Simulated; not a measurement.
# C₉H₂₀: a spread of methods and bases

How do the results and run time of C₉H₂₀ respond when the settings are drawn wide?

Program: an electronic-structure code, Gaussian basis. Level of theory: the settings change from run to run. These are calculated values, not measurements.

## 1. The geometry

The structure was relaxed beforehand with PBE0-D4 in a triple-zeta def2 set.

SMILES `CC(C)C(C)(C)C(C)C`, 29 atoms, charge 0, spin multiplicity 1.

Atoms are counted from 1 here; the program's logs count them from 0.

Bond lengths: C1–C2 1.525 Å, C1–H10 1.091 Å, C1–H11 1.094 Å, C1–H12 1.093 Å, C2–C3 1.526 Å, C2–C4 1.557 Å, C2–H13 1.096 Å, C3–H14 1.093 Å, C3–H15 1.091 Å, C3–H16 1.093 Å, C4–C5 1.529 Å, C4–C6 1.529 Å, C4–C7 1.557 Å, C5–H17 1.091 Å, C5–H18 1.093 Å, C5–H19 1.091 Å, C6–H20 1.091 Å, C6–H21 1.091 Å and more. Angles: C2–C1–H10 112.9°, C2–C1–H11 111.4°, C2–C1–H12 110.0°, H10–C1–H11 107.9°, H10–C1–H12 107.3°, H11–C1–H12 107.1°, C1–C2–C3 108.6°, C1–C2–C4 113.9°, C1–C2–H13 107.5°, C3–C2–C4 114.0°, C3–C2–H13 106.3°, C4–C2–H13 106.0°, C2–C3–H14 109.6°, C2–C3–H15 112.8°, C2–C3–H16 111.8°, H14–C3–H15 107.2°, H14–C3–H16 107.0°, H15–C3–H16 108.1° and more.

## 2. B2PLYP/def2-SVPD

Options: density fitting with def2-universal-jkfit.

The input, in.yaml:

```yaml
crystal:
  periodic: [false, false, false]
  atoms:
    - {symbol: C, position_ang: [-0.932478, 0.135485, -2.067471]}
    - {symbol: C, position_ang: [-0.609987, 0.908847, -0.793375]}
    - {symbol: C, position_ang: [-1.775096, 1.844369, -0.482438]}
    - {symbol: C, position_ang: [-0.185138, 0.007321, 0.402367]}
    - {symbol: C, position_ang: [-1.360319, -0.856004, 0.863567]}
    - {symbol: C, position_ang: [0.241370, 0.899932, 1.568739]}
    - {symbol: C, position_ang: [0.986756, -0.923518, -0.025660]}
    - {symbol: C, position_ang: [2.174732, -0.184076, -0.631759]}
    - {symbol: C, position_ang: [1.495595, -1.833621, 1.088865]}
    - {symbol: H, position_ang: [-0.085030, -0.441439, -2.440403]}
    - {symbol: H, position_ang: [-1.767041, -0.554520, -1.915196]}
    - {symbol: H, position_ang: [-1.228066, 0.828063, -2.859687]}
    - {symbol: H, position_ang: [0.251392, 1.552128, -1.007619]}
    - {symbol: H, position_ang: [-1.929887, 2.528844, -1.320316]}
    - {symbol: H, position_ang: [-1.602661, 2.453904, 0.405486]}
    - {symbol: H, position_ang: [-2.710248, 1.296399, -0.341071]}
    - {symbol: H, position_ang: [-2.237905, -0.244985, 1.082248]}
    - {symbol: H, position_ang: [-1.642550, -1.595818, 0.109933]}
    - {symbol: H, position_ang: [-1.116513, -1.395566, 1.780055]}
    - {symbol: H, position_ang: [0.638266, 0.307720, 2.395229]}
    - {symbol: H, position_ang: [-0.605660, 1.463013, 1.963699]}
    - {symbol: H, position_ang: [1.007184, 1.620881, 1.270918]}
    - {symbol: H, position_ang: [0.580196, -1.584414, -0.800006]}
    - {symbol: H, position_ang: [2.611771, 0.521037, 0.080707]}
    - {symbol: H, position_ang: [1.914534, 0.370378, -1.534518]}
    - {symbol: H, position_ang: [2.958871, -0.895884, -0.902121]}
    - {symbol: H, position_ang: [2.003776, -1.269126, 1.874915]}
    - {symbol: H, position_ang: [2.223388, -2.540292, 0.682123]}
    - {symbol: H, position_ang: [0.700758, -2.419037, 1.552770]}
basis:
  gaussian: {orbitals: def2-SVPD, fitting: {mean_field: def2-universal-jkfit}}
hamiltonian: {xc: {name: B2PLYP}}
output: {forces: true}
```

Run with:

```bash
$ dft run in.yaml --threads 4 --pin off --events-out ev --progress --plain --max-ram 66560MiB --backend cuda --devices 0, --max-vram 37GiB
```

The program printed, shortened:

```text
Functional definition: B2PLYP
  name "B2PLYP"
  cite "Grimme, J. Chem. Phys. 124, 034108 (2006) doi:10.1063/1.2148954"
  cite "Becke, Phys. Rev. A 38, 3098 (1988) doi:10.1103/PhysRevA.38.3098"
  cite "Lee, Yang & Parr, Phys. Rev. B 37, 785 (1988) doi:10.1103/PhysRevB.37.785"
[...]
1035 factors; integrals over basis functions are off by at most 2.2e-1 eV
[...]
mean field -9629.92239213 eV, -353.8931205151 hartree, gradient 7.3e-6 eV, S^2 0.000000; 0 other end points of the search recorded, 0 dependent functions left out
9 core orbitals not correlated: weight in the atoms' cores, before any rotation towards them, 1.000 or more for the frozen orbitals, at most 0.000 for the correlated occupied ones
reference -9629.92262509 eV, -353.8931290760 hartree; 28, 28 occupied and 303, 303 virtual orbitals, 1035 factors
second order -46.14498848 eV of doubles, -0.00000000 eV of singles
[...]
Total energy: -9642.38177198 eV, -354.3509942791 hartree
Atom 0 at    -0.932478     0.135485    -2.067471 Å, force    -0.000434    -0.055732    -0.110713 eV/Å
Atom 1 at    -0.609987     0.908847    -0.793375 Å, force     0.032215     0.040553    -0.029285 eV/Å
Atom 2 at    -1.775096     1.844369    -0.482438 Å, force    -0.071227     0.099242     0.034135 eV/Å
Atom 3 at    -0.185138     0.007321     0.402367 Å, force     0.001868    -0.000314    -0.003607 eV/Å
[...]
Atom 13 at    -1.929887     2.528844    -1.320316 Å, force    -0.027766     0.120478    -0.131016 eV/Å
Atom 14 at    -1.602661     2.453904     0.405486 Å, force     0.015633     0.105997     0.131622 eV/Å
Atom 15 at    -2.710248     1.296399    -0.341071 Å, force    -0.152651    -0.084254     0.017792 eV/Å
Atom 16 at    -2.237905    -0.244985     1.082248 Å, force    -0.143088     0.075628     0.039186 eV/Å
Atom 17 at    -1.642550    -1.595818     0.109933 Å, force    -0.053202    -0.125324    -0.106318 eV/Å
Atom 18 at    -1.116513    -1.395566     1.780055 Å, force     0.020546    -0.092400     0.146722 eV/Å
Atom 19 at     0.638266     0.307720     2.395229 Å, force     0.062160    -0.072273     0.136270 eV/Å
Atom 20 at    -0.605660     1.463013     1.963699 Å, force    -0.123764     0.096741     0.076961 eV/Å
Atom 21 at     1.007184     1.620881     1.270918 Å, force     0.117011     0.122911    -0.032483 eV/Å
Atom 22 at     0.580196    -1.584414    -0.800006 Å, force    -0.040022    -0.107317    -0.103243 eV/Å
Atom 23 at     2.611771     0.521037     0.080707 Å, force     0.075880     0.116866     0.116281 eV/Å
Atom 24 at     1.914534     0.370378    -1.534518 Å, force    -0.016703     0.086702    -0.141644 eV/Å
Atom 25 at     2.958871    -0.895884    -0.902121 Å, force     0.130861    -0.111630    -0.054832 eV/Å
Atom 26 at     2.003776    -1.269126     1.874915 Å, force     0.086919     0.086549     0.124756 eV/Å
Atom 27 at     2.223388    -2.540292     0.682123 Å, force     0.115951    -0.123972    -0.060418 eV/Å
Atom 28 at     0.700758    -2.419037     1.552770 Å, force    -0.111129    -0.102284     0.076594 eV/Å
Dipole moment:     0.008070    -0.000315    -0.017547 e Å
```

It took 7 s on 1 × H100 (card shared with other runs) with 4 threads of AMD EPYC 7R13, shared host.

Largest force 0.182 eV/Å, dipole 0.09 D.

## 3. RPBE/def2-mTZVPP

This run has high accuracy, the search for lower states set to light.

in.yaml, as its differences from that of step 2:

```diff
@@ -33,4 +33,6 @@
 basis:
-  gaussian: {orbitals: def2-SVPD, fitting: {mean_field: def2-universal-jkfit}}
-hamiltonian: {xc: {name: B2PLYP}}
+  gaussian: {orbitals: def2-mTZVPP}
+hamiltonian: {xc: {name: RPBE}}
+accuracy: high
+scf: {lower_state_search: light}
 output: {forces: true}
```

The command is unchanged.

The program printed, shortened:

```text
Functional definition: RPBE
  name "RPBE"
  cite "Hammer, Hansen & Nørskov, Phys. Rev. B 59, 7413 (1999) doi:10.1103/PhysRevB.59.7413"
  cite "Perdew, Burke & Ernzerhof, Phys. Rev. Lett. 77, 3865 (1996) doi:10.1103/PhysRevLett.77.3865"
[...]
6546 factors; integrals over basis functions are off by at most 1.7e-7 eV
[...]
mean field -9663.25463241 eV, -355.1180577518 hartree, gradient 3.9e-8 eV, S^2 0.000000; 0 other end points of the search recorded, 0 dependent functions left out
[...]
reference -9663.25463721 eV, -355.1180579282 hartree; 37, 37 occupied and 234, 234 virtual orbitals, 6546 factors
Total energy: -9663.25463721 eV, -355.1180579282 hartree
Atom 0 at    -0.932478     0.135485    -2.067471 Å, force    -0.063219    -0.104571    -0.263088 eV/Å
Atom 1 at    -0.609987     0.908847    -0.793375 Å, force     0.073627     0.123702    -0.076149 eV/Å
[...]
Atom 19 at     0.638266     0.307720     2.395229 Å, force     0.096385    -0.100600     0.241603 eV/Å
Atom 20 at    -0.605660     1.463013     1.963699 Å, force    -0.184233     0.157678     0.147247 eV/Å
Atom 21 at     1.007184     1.620881     1.270918 Å, force     0.189671     0.203436    -0.027033 eV/Å
Atom 22 at     0.580196    -1.584414    -0.800006 Å, force    -0.072140    -0.191041    -0.185357 eV/Å
Atom 23 at     2.611771     0.521037     0.080707 Å, force     0.151534     0.179669     0.148359 eV/Å
Atom 24 at     1.914534     0.370378    -1.534518 Å, force    -0.003279     0.141717    -0.236036 eV/Å
Atom 25 at     2.958871    -0.895884    -0.902121 Å, force     0.232819    -0.165980    -0.094639 eV/Å
Atom 26 at     2.003776    -1.269126     1.874915 Å, force     0.148461     0.098240     0.216811 eV/Å
Atom 27 at     2.223388    -2.540292     0.682123 Å, force     0.197270    -0.212731    -0.078323 eV/Å
Atom 28 at     0.700758    -2.419037     1.552770 Å, force    -0.166506    -0.183085     0.136551 eV/Å
Dipole moment:     0.010259    -0.000398    -0.022311 e Å
```

Wall time 7.5 s (1 × H100 (card shared with other runs) with 4 threads of AMD EPYC 7R13, shared host).

Largest force 0.311 eV/Å, dipole 0.12 D.

## 4. B3LYP5/aug-pcseg-2

in.yaml, as its differences from that of step 3:

```diff
@@ -33,6 +33,4 @@
 basis:
-  gaussian: {orbitals: def2-mTZVPP}
-hamiltonian: {xc: {name: RPBE}}
-accuracy: high
-scf: {lower_state_search: light}
+  gaussian: {orbitals: aug-pcseg-2}
+hamiltonian: {xc: {name: B3LYP5}}
 output: {forces: true}
```

Launched as before.

The program printed, shortened:

```text
Functional definition: B3LYP5
  name "B3LYP5"
  cite "Stephens, Devlin, Chabalowski & Frisch, J. Phys. Chem. 98, 11623 (1994) doi:10.1021/j100096a001"
  cite "Becke, Phys. Rev. A 38, 3098 (1988) doi:10.1103/PhysRevA.38.3098"
  cite "Lee, Yang & Parr, Phys. Rev. B 37, 785 (1988) doi:10.1103/PhysRevB.37.785"
  cite "Vosko, Wilk & Nusair, Can. J. Phys. 58, 1200 (1980) doi:10.1139/p80-159"
[...]
3060 factors; their error is unknown
[...]
mean field -9656.87152247 eV, -354.8834827883 hartree, gradient 2.9e-5 eV, S^2 0.000000; 0 other end points of the search recorded, 10 dependent functions left out
[...]
reference -9656.87194649 eV, -354.8834983705 hartree; 37, 37 occupied and 827, 827 virtual orbitals, 3060 factors
Total energy: -9656.87194649 eV, -354.8834983705 hartree
Atom 0 at    -0.932478     0.135485    -2.067471 Å, force    -0.065310    -0.126609    -0.304090 eV/Å
[...]
Atom 19 at     0.638266     0.307720     2.395229 Å, force    -0.022593     0.071198    -0.032540 eV/Å
Atom 20 at    -0.605660     1.463013     1.963699 Å, force     0.072670    -0.021359    -0.001105 eV/Å
Atom 21 at     1.007184     1.620881     1.270918 Å, force    -0.045429    -0.029789     0.049452 eV/Å
Atom 22 at     0.580196    -1.584414    -0.800006 Å, force     0.059803     0.032407     0.061874 eV/Å
Atom 23 at     2.611771     0.521037     0.080707 Å, force     0.000789    -0.036274    -0.058947 eV/Å
Atom 24 at     1.914534     0.370378    -1.534518 Å, force     0.057030    -0.036327     0.059351 eV/Å
Atom 25 at     2.958871    -0.895884    -0.902121 Å, force    -0.020875     0.044997     0.000358 eV/Å
Atom 26 at     2.003776    -1.269126     1.874915 Å, force    -0.022342    -0.059535    -0.032961 eV/Å
Atom 27 at     2.223388    -2.540292     0.682123 Å, force    -0.029744     0.017809     0.034458 eV/Å
Atom 28 at     0.700758    -2.419037     1.552770 Å, force     0.072587     0.018946    -0.015648 eV/Å
Dipole moment:     0.008400    -0.000328    -0.018263 e Å
```

Run time: 12 s. Hardware: 1 × H100 (card shared with other runs) with 4 threads of AMD EPYC 7R13, shared host; peak host memory 1.6 GiB.

Largest force 0.360 eV/Å, dipole 0.10 D.

## 5. SVWN5/cc-pVTZ-DK

This run has the search for lower states set to off.

in.yaml, as its differences from that of step 4:

```diff
@@ -33,4 +33,4 @@
 basis:
-  gaussian: {orbitals: aug-pcseg-2}
-hamiltonian: {xc: {name: B3LYP5}}
-output: {forces: true}
+  gaussian: {orbitals: cc-pVTZ-DK}
+hamiltonian: {xc: {name: SVWN5}}
+scf: {lower_state_search: off}
```

The command is unchanged.

The program printed, shortened:

```text
Functional definition: SVWN5
  name "SVWN5"
  cite "Dirac, Proc. Camb. Phil. Soc. 26, 376 (1930) doi:10.1017/S0305004100016108"
  cite "Slater, Phys. Rev. 81, 385 (1951) doi:10.1103/PhysRev.81.385"
  cite "Vosko, Wilk & Nusair, Can. J. Phys. 58, 1200 (1980) doi:10.1139/p80-159"
[...]
2685 factors; their error is unknown
[...]
mean field -9575.56589129 eV, -351.8955559531 hartree, gradient 1.9e-6 eV, S^2 0.000000; 0 other end points of the search recorded, 0 dependent functions left out
reference -9575.56594441 eV, -351.8955579053 hartree; 37, 37 occupied and 513, 513 virtual orbitals, 2685 factors
Total energy: -9575.56594441 eV, -351.8955579053 hartree
Relativity: scalar
Checks for a lower state left out: stability, starts, cluster_reference, orbital_swaps, neighbouring_geometries, increment
```

Wall time 5.5 s (1 × H100 (card shared with other runs) with 4 threads of AMD EPYC 7R13, shared host).

## 6. B2PLYP/def2-TZVP

Set apart from the defaults: relativity set to scalar, high accuracy.

in.yaml, as its differences from that of step 5:

```diff
@@ -33,4 +33,4 @@
 basis:
-  gaussian: {orbitals: cc-pVTZ-DK}
-hamiltonian: {xc: {name: SVWN5}}
-scf: {lower_state_search: off}
+  gaussian: {orbitals: def2-TZVP}
+hamiltonian: {xc: {name: B2PLYP}, pseudopotentials: {relativity: scalar}}
+accuracy: high
```

The command is unchanged.

The program printed, shortened:

```text
Functional definition: B2PLYP
  name "B2PLYP"
  cite "Grimme, J. Chem. Phys. 124, 034108 (2006) doi:10.1063/1.2148954"
  cite "Becke, Phys. Rev. A 38, 3098 (1988) doi:10.1103/PhysRevA.38.3098"
  cite "Lee, Yang & Parr, Phys. Rev. B 37, 785 (1988) doi:10.1103/PhysRevB.37.785"
[...]
7793 factors; integrals over basis functions are off by at most 5.4e-8 eV
[...]
mean field -9643.18955099 eV, -354.3806796102 hartree, gradient 2.2e-8 eV, S^2 0.000000; 0 other end points of the search recorded, 0 dependent functions left out
9 core orbitals not correlated: weight in the atoms' cores, before any rotation towards them, 1.000 or more for the frozen orbitals, at most 0.000 for the correlated occupied ones
reference -9643.18958878 eV, -354.3806809989 hartree; 28, 28 occupied and 362, 362 virtual orbitals, 7793 factors
second order -51.33570480 eV of doubles, -0.00000000 eV of singles
Total energy: -9657.05022907 eV, -354.8900501347 hartree
Relativity: scalar
```

Wall time 13 s (1 × H100 (card shared with other runs) with 4 threads of AMD EPYC 7R13, shared host); peak host memory 5.7 GiB.

[end of part 1 of 2]
